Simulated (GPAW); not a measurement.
# HfB (Fm-3m) in GPAW: a series of runs

One crystal, HfB, is run at these levels: r2SCAN, RPBE+D3(BJ), MS2; tasks: equation of state, Fermi surface, density of states.

Program: GPAW 26.7.0. These are calculated values, not measurements. Logs are shortened: lines on timing, memory, paths and dates and some standing lists are left out, and cuts for length are marked. The log counts tension as positive stress, the text compression.

**1. The crystal as given**

The structure is cubic, space group Fm-3m (No. 225). Conventional cell: a = 4.620 Å, b = 4.620 Å, c = 4.620 Å, α = 90.00°, β = 90.00°, γ = 90.00°. Around Hf (site symmetry m-3m) lie 6 B at 2.31 Å. B (site symmetry m-3m) has 6 Hf at 2.31 Å as nearest neighbours.

**2. Equation of state, r2SCAN**

run.py reads:

```python
from ase import Atoms
from ase.eos import EquationOfState
from ase.io import Trajectory
from ase.units import GPa
from gpaw import GPAW, PW

atoms = Atoms(['Hf', 'B'],
              cell=[[0.0, 2.31, 2.31],
                    [2.31, 0.0, 2.31],
                    [2.31, 2.31, 0.0]],
              scaled_positions=[[0.5, 0.5, 0.5],
                                [0.0, 0.0, 0.0]],
              pbc=True)

traj = Trajectory('eos.traj', 'w')
volumes, energies = [], []
for x in [0.94, 0.96, 0.98, 1.0, 1.02, 1.04, 1.06]:
    a = atoms.copy()
    a.set_cell(atoms.cell * x**(1 / 3), scale_atoms=True)
    calc = GPAW(mode=PW(800),
                xc='MGGA_X_R2SCAN+MGGA_C_R2SCAN',
                kpts={'size': (10, 10, 10), 'gamma': True},
                occupations={'name': 'fermi-dirac', 'width': 0.05},
                nbands=17,
                convergence={'density': 1e-05, 'energy': 1e-05},
                maxiter=150,
                txt=f'eos-{x:.2f}.txt')
    a.calc = calc
    energies.append(a.get_potential_energy(force_consistent=True))
    volumes.append(a.get_volume())
    p = -a.get_stress()[:3].mean() / GPa
    calc.write(f'eos-{x:.2f}.gpw')
    traj.write(a)
    print(f'{x:.2f} {volumes[-1]:10.4f} A^3 {energies[-1]:14.6f} eV {p:9.3f} GPa', flush=True)

v0, e0, B = EquationOfState(volumes, energies, eos='birchmurnaghan').fit()
print(f'V0 = {v0:.4f} A^3, E0 = {e0:.6f} eV, B0 = {B / GPa:.2f} GPa')
```

Potentials or basis: GPAW PAW data sets (gpaw-data 1.2.1), pw.

Launch:

```console
$ OMP_NUM_THREADS=1 python run.py
```

Standard output:

```text
__  _  _
 | _ |_)|_||  |
 |__||  | ||/\| - 26.7.0

Input parameters:
  mode=PW(ecut=800.0),
  convergence={'density': 1e-05, 'energy': 1e-05},
  kpts=MonkhorstPack(size=(10, 10, 10), gamma=True),
  maxiter=150,
  nbands=17,
  occupations=Occupations(name='fermi-dirac', width=0.05),
  xc=XC(name='MGGA_X_R2SCAN+MGGA_C_R2SCAN')

Diagonalizing LCAO Hamiltonian
Converting LCAO to pw mode

              Hf

       B

Atoms  # Å, Bohr magnetons
|   | symbol |        x |        y |        z |    initial magnetic moments |
|---|--------|----------|----------|----------|-----------------------------|
| 0 |     Hf | 2.262844 | 2.262844 | 2.262844 | ( 0.0000,  0.0000,  0.0000) |
| 1 |      B | 0.000000 | 0.000000 | 0.000000 | ( 0.0000,  0.0000,  0.0000) |

Unit cell  # Å
| periodic |        x |        y |        z |  lengths |    angles |
|----------|----------|----------|----------|----------|-----------|
|      yes | 0.000000 | 2.262844 | 2.262844 | 3.200145 | 60.000000 |
|      yes | 2.262844 | 0.000000 | 2.262844 | 3.200145 | 60.000000 |
|      yes | 2.262844 | 2.262844 | 0.000000 | 3.200145 | 60.000000 |

Number of symmetries: 48
Symmetry operations  # r_c * U_cc + t_c -> r_c
|    | kind |            matrix            |
|----|------|------------------------------|
|  0 |  σ   |  1, 0, 0,  1, 0,-1,  1,-1, 0 |
|  1 |  C2  |  1, 0, 0,  1,-1, 0,  1, 0,-1 |
|  2 |  E   |  1, 0, 0,  0, 1, 0,  0, 0, 1 |
|  3 |  σ   |  1, 0, 0,  0, 0, 1,  0, 1, 0 |
|  4 |  C4  |  1, 0,-1,  1, 0, 0,  1,-1, 0 |
|  5 |  S6  |  1, 0,-1,  1,-1, 0,  1, 0, 0 |
|  6 |  σ   |  1, 0,-1,  0, 1,-1,  0, 0,-1 |
|  7 |  C3  |  1, 0,-1,  0, 0,-1,  0, 1,-1 |
|  8 |  S6  |  1,-1, 0,  1, 0, 0,  1, 0,-1 |
|  9 |  C4  |  1,-1, 0,  1, 0,-1,  1, 0, 0 |
| 10 |  C3  |  1,-1, 0,  0,-1, 1,  0,-1, 0 |
| 11 |  σ   |  1,-1, 0,  0,-1, 0,  0,-1, 1 |
| 12 |  σ   |  0, 1, 0,  1, 0, 0,  0, 0, 1 |
| 13 |  C4  |  0, 1, 0,  0, 1,-1, -1, 1, 0 |
| 14 |  C3  |  0, 1, 0,  0, 0, 1,  1, 0, 0 |
| 15 |  S6  |  0, 1, 0, -1, 1, 0,  0, 1,-1 |
| 16 |  C2  |  0, 1,-1,  1, 0,-1,  0, 0,-1 |
| 17 |  σ   |  0, 1,-1,  0, 1, 0, -1, 1, 0 |
| 18 |  S4  |  0, 1,-1,  0, 0,-1,  1, 0,-1 |
| 19 |  C4  |  0, 1,-1, -1, 1, 0,  0, 1, 0 |
| 20 |  C3  |  0, 0, 1,  1, 0, 0,  0, 1, 0 |
| 21 |  σ   |  0, 0, 1,  0, 1, 0,  1, 0, 0 |
| 22 |  S6  |  0, 0, 1,  0,-1, 1, -1, 0, 1 |
| 23 |  C4  |  0, 0, 1, -1, 0, 1,  0,-1, 1 |
| 24 |  S4  |  0, 0,-1,  1, 0,-1,  0, 1,-1 |
| 25 |  C3  |  0, 0,-1,  0, 1,-1,  1, 0,-1 |
| 26 |  C2  |  0, 0,-1,  0,-1, 0, -1, 0, 0 |
| 27 |  S6  |  0, 0,-1, -1, 0, 0,  0,-1, 0 |
| 28 |  S4  |  0,-1, 1,  1,-1, 0,  0,-1, 0 |
| 29 |  C4  |  0,-1, 1,  0, 0, 1, -1, 0, 1 |
| 30 |  C2  |  0,-1, 1,  0,-1, 0,  1,-1, 0 |
| 31 |  σ   |  0,-1, 1, -1, 0, 1,  0, 0, 1 |
| 32 |  C3  |  0,-1, 0,  1,-1, 0,  0,-1, 1 |
| 33 |  S6  |  0,-1, 0,  0, 0,-1, -1, 0, 0 |
| 34 |  S4  |  0,-1, 0,  0,-1, 1,  1,-1, 0 |
| 35 |  C2  |  0,-1, 0, -1, 0, 0,  0, 0,-1 |
| 36 |  C2  | -1, 1, 0,  0, 1, 0,  0, 1,-1 |
| 37 |  S6  | -1, 1, 0,  0, 1,-1,  0, 1, 0 |
| 38 |  S4  | -1, 1, 0, -1, 0, 1, -1, 0, 0 |
| 39 |  C3  | -1, 1, 0, -1, 0, 0, -1, 0, 1 |
| 40 |  S6  | -1, 0, 1,  0, 0, 1,  0,-1, 1 |
| 41 |  C2  | -1, 0, 1,  0,-1, 1,  0, 0, 1 |
| 42 |  C3  | -1, 0, 1, -1, 1, 0, -1, 0, 0 |
| 43 |  S4  | -1, 0, 1, -1, 0, 0, -1, 1, 0 |
| 44 |  C2  | -1, 0, 0,  0, 0,-1,  0,-1, 0 |
| 45 |  i   | -1, 0, 0,  0,-1, 0,  0, 0,-1 |
| 46 |  σ   | -1, 0, 0, -1, 1, 0, -1, 0, 1 |
| 47 |  C2  | -1, 0, 0, -1, 0, 1, -1, 1, 0 |

BZ-sampling:
  Number of BZ points: 1000
  Number of IBZ points: 47

  Monkhorst-Pack size: [10, 10, 10]
  Monkhorst-Pack shift: [0.05, 0.05, 0.05]

K-points  # in reciprocal-cell coordinates
|     |                                coordinates |     weight |
|-----|--------------------------------------------|------------|
|   0 | (  0.00000000,   0.00000000,   0.00000000) | 0.00100000 |
|   1 | (  0.10000000,   0.10000000,   0.00000000) | 0.00600000 |
|   2 | (  0.10000000,   0.10000000,   0.10000000) | 0.00800000 |
|   3 | (  0.20000000,   0.10000000,   0.10000000) | 0.01200000 |
|   4 | (  0.20000000,   0.20000000,   0.00000000) | 0.00600000 |
|   5 | (  0.20000000,   0.20000000,   0.10000000) | 0.02400000 |
|   6 | (  0.20000000,   0.20000000,   0.20000000) | 0.00800000 |
|   7 | (  0.30000000,   0.20000000,   0.10000000) | 0.02400000 |
|   8 | (  0.30000000,   0.20000000,   0.20000000) | 0.02400000 |
|   9 | (  0.30000000,   0.30000000,   0.00000000) | 0.00600000 |
| ... |                                            |            |
|  46 | (  0.50000000,   0.50000000,   0.50000000) | 0.00400000 |

Plane wave coefficients: 1243
Cutoff: 800.0 eV

Spin-components: 1 (collinear spins)
Bands:           17
Projectors:      11
Spin-degeneracy: 2
Datatype:        complex128

Parallelization:
  kpt:    1
  domain: 1
  band:   1

Density:
  Valence electrons: 15.0
  Components: 1
  Grid points: [21 21 21]
  Charge: 0.0  # |e|

Potential:
  Grid points: [21 21 21]

species:
  Hf:
    name:    Hafnium
    Z:       72.0
    valence: 12
    core:    60
    charge:  0.0  # [|e|]
    compensation charges:
      type: gauss
      rc: 0.41  # [Å]
      lmax: 2
    cutoffs:
      filter: 2.36  # [Å]
      core: 4.02  # [Å]
    projectors
    | kind |    occ | energy [eV] | rcut [Å] |
    |------|--------|-------------|----------|
    |   5s |  2.000 |     -66.831 |    1.397 |
    |   6s |  2.000 |      -5.097 |    1.397 |
    |   5p |  6.000 |     -35.599 |    1.307 |
    |   6p |  0.000 |      -1.401 |    1.307 |
    |   5d |  2.000 |      -2.699 |    1.334 |
    |    d |        |      24.513 |    1.334 |

    Using partial waves for Hf as LCAO basis

  B:
    name:    Boron
    Z:       5.0
    valence: 3
    core:    2
    charge:  0.0  # [|e|]
    compensation charges:
      type: gauss
      rc: 0.20  # [Å]
      lmax: 2
    cutoffs:
      filter: 1.14  # [Å]
      core: 1.38  # [Å]
    projectors
    | kind |    occ | energy [eV] | rcut [Å] |
    |------|--------|-------------|----------|
    |   2s |  2.000 |      -9.443 |    0.635 |
    |   2p |  1.000 |      -3.606 |    0.635 |
    |    s |        |      17.768 |    0.635 |
    |    p |        |      23.605 |    0.635 |
    |    d |        |       0.000 |    0.635 |

    Using partial waves for B as LCAO basis

Reference energy: -410555.604843  # eV

eigensolver:
  PPCG
  Converge bands: occupied
  niter=2

density mixing:
  MSR1-Mixer
  Pratt-step length: 0.05
  Maximum mixing coefficient: 0.75
  Old densities: 10
  SVD Regularization: 0.005
  Good broyden scale: 1.0
  Trust region scale: 1.0
  Backstep threshold: 4.0
  History deletion threshold: 6.0
  Fourier metric: weight=20.0, sigma=0.015

occupation numbers:
  Fermi-Dirac:
    width: 0.0500  # eV

poisson solver:
  ecut: 6400.0  # eV

xc functional:
  name: MGGA_X_R2SCAN+MGGA_C_R2SCAN with 2 nearest neighbor stencil

convergence criteria:
[... 6 lines left out ...]
|iter     | |      energy | eigst |  dens |
|---------|-|-------------|-------|-------|
|iter:   1| |  -30.447440 | -0.25 |       |
|iter:   2| |  -28.207565 | -1.75 | -1.01 |
|iter:   3| |  -27.914597 | -1.90 | -1.07 |
|iter:   4| |  -27.924519 | -2.35 | -1.51 |
|iter:   5| |  -27.933488 | -3.52 | -2.18 |
|iter:   6| |  -27.933133 | -4.87 | -2.75 |
|iter:   7| |  -27.933143 | -5.73 | -3.37 |
|iter:   8| |  -27.933143c| -7.90c| -4.42 |
|iter:   9| |  -27.933143c| -7.56c| -4.88 |
|iter:  10| |  -27.933143c| -8.43c| -5.80c|

Converged in 10 steps
Energy contributions relative to reference atoms: (reference = -410555.604843)

Energy contributions:
  Kinetic:          57.522104
  Coulomb:         -50.266315
  Zero:             -0.538434
  External:          0.000000
  Xc:              -34.645675
  Entropy:          -0.009647
  Spinorbit:         0.000000
  ----------------------------
  Free energy:     -27.937967
  Extrapolated:    -27.933143

dipole moment: (-6.963981, -6.963981, -6.963981)  # |e|*Ang

Fermi level: 11.046
Eigenvalues  # (at kpt = [0.000, 0.000, 0.000])
| band index |      eig [eV] | occ [0-2] |
|------------|---------------|-----------|
|          0 |       -50.027 |     2.000 |
|          1 |       -18.048 |     2.000 |
|          2 |       -18.048 |     2.000 |
|          3 |       -18.048 |     2.000 |
|          4 |         0.745 |     2.000 |
|          5 |        13.571 |     0.000 |
|          6 |        13.571 |     0.000 |
|          7 |        13.571 |     0.000 |
|          8 |        15.475 |     0.000 |
|          9 |        15.475 |     0.000 |
|         10 |        15.475 |     0.000 |
|         11 |        15.670 |     0.000 |
|         12 |        15.670 |     0.000 |
|        ... |               |           |
|         16 |        38.710 |     0.000 |

No gap
No difference between direct/indirect transitions

Stress tensor  # eV/Ang^3
|         x |         y |         z |
|-----------|-----------|-----------|
| -0.318838 |  0.000000 |  0.000000 |
|  0.000000 | -0.318838 |  0.000000 |
|  0.000000 |  0.000000 | -0.318838 |

# Writing to eos-0.94.gpw (mode='')
```

stdout:

```text
0.94    23.1736 A^3     -27.937967 eV    51.084 GPa
0.96    23.6667 A^3     -28.084596 eV    43.933 GPa
0.98    24.1597 A^3     -28.210038 eV    37.389 GPa
1.00    24.6528 A^3     -28.316238 eV    31.398 GPa
1.02    25.1458 A^3     -28.404741 eV    25.912 GPa
1.04    25.6389 A^3     -28.477056 eV    20.882 GPa
1.06    26.1319 A^3     -28.534526 eV    16.269 GPa
<dir> UserWarning: The minimum volume of your fit is not in your volumes.  You may not have a minimum in your dataset!
  warnings.warn(
V0 = 28.3311 A^3, E0 = -28.640009 eV, B0 = 173.98 GPa
```

It took 7.2 min on 1 thread of Arm Neoverse V2, shared host; peak memory 0.88 GiB.

Results:

* Equilibrium volume: 14.17 Å³/atom (rough: see the caveat)
* Bulk modulus: 174 GPa (rough)

Energy against volume, from the lowest point:
| volume (Å³/atom) | energy (meV/atom) |
| --- | --- |
| 11.587 | 298.28 |
| 11.833 | 224.96 |
| 12.080 | 162.24 |
| 12.326 | 109.14 |
| 12.573 | 64.89 |
| 12.819 | 28.73 |
| 13.066 | 0.00 |

Caveat: the minimum lies near or beyond the end of the volumes run; the PAW data sets were made with another functional, which shifts forces and pressure a little. The run has no spin-orbit coupling, so splittings on Hf are missing.

[end of part 1 of 2]
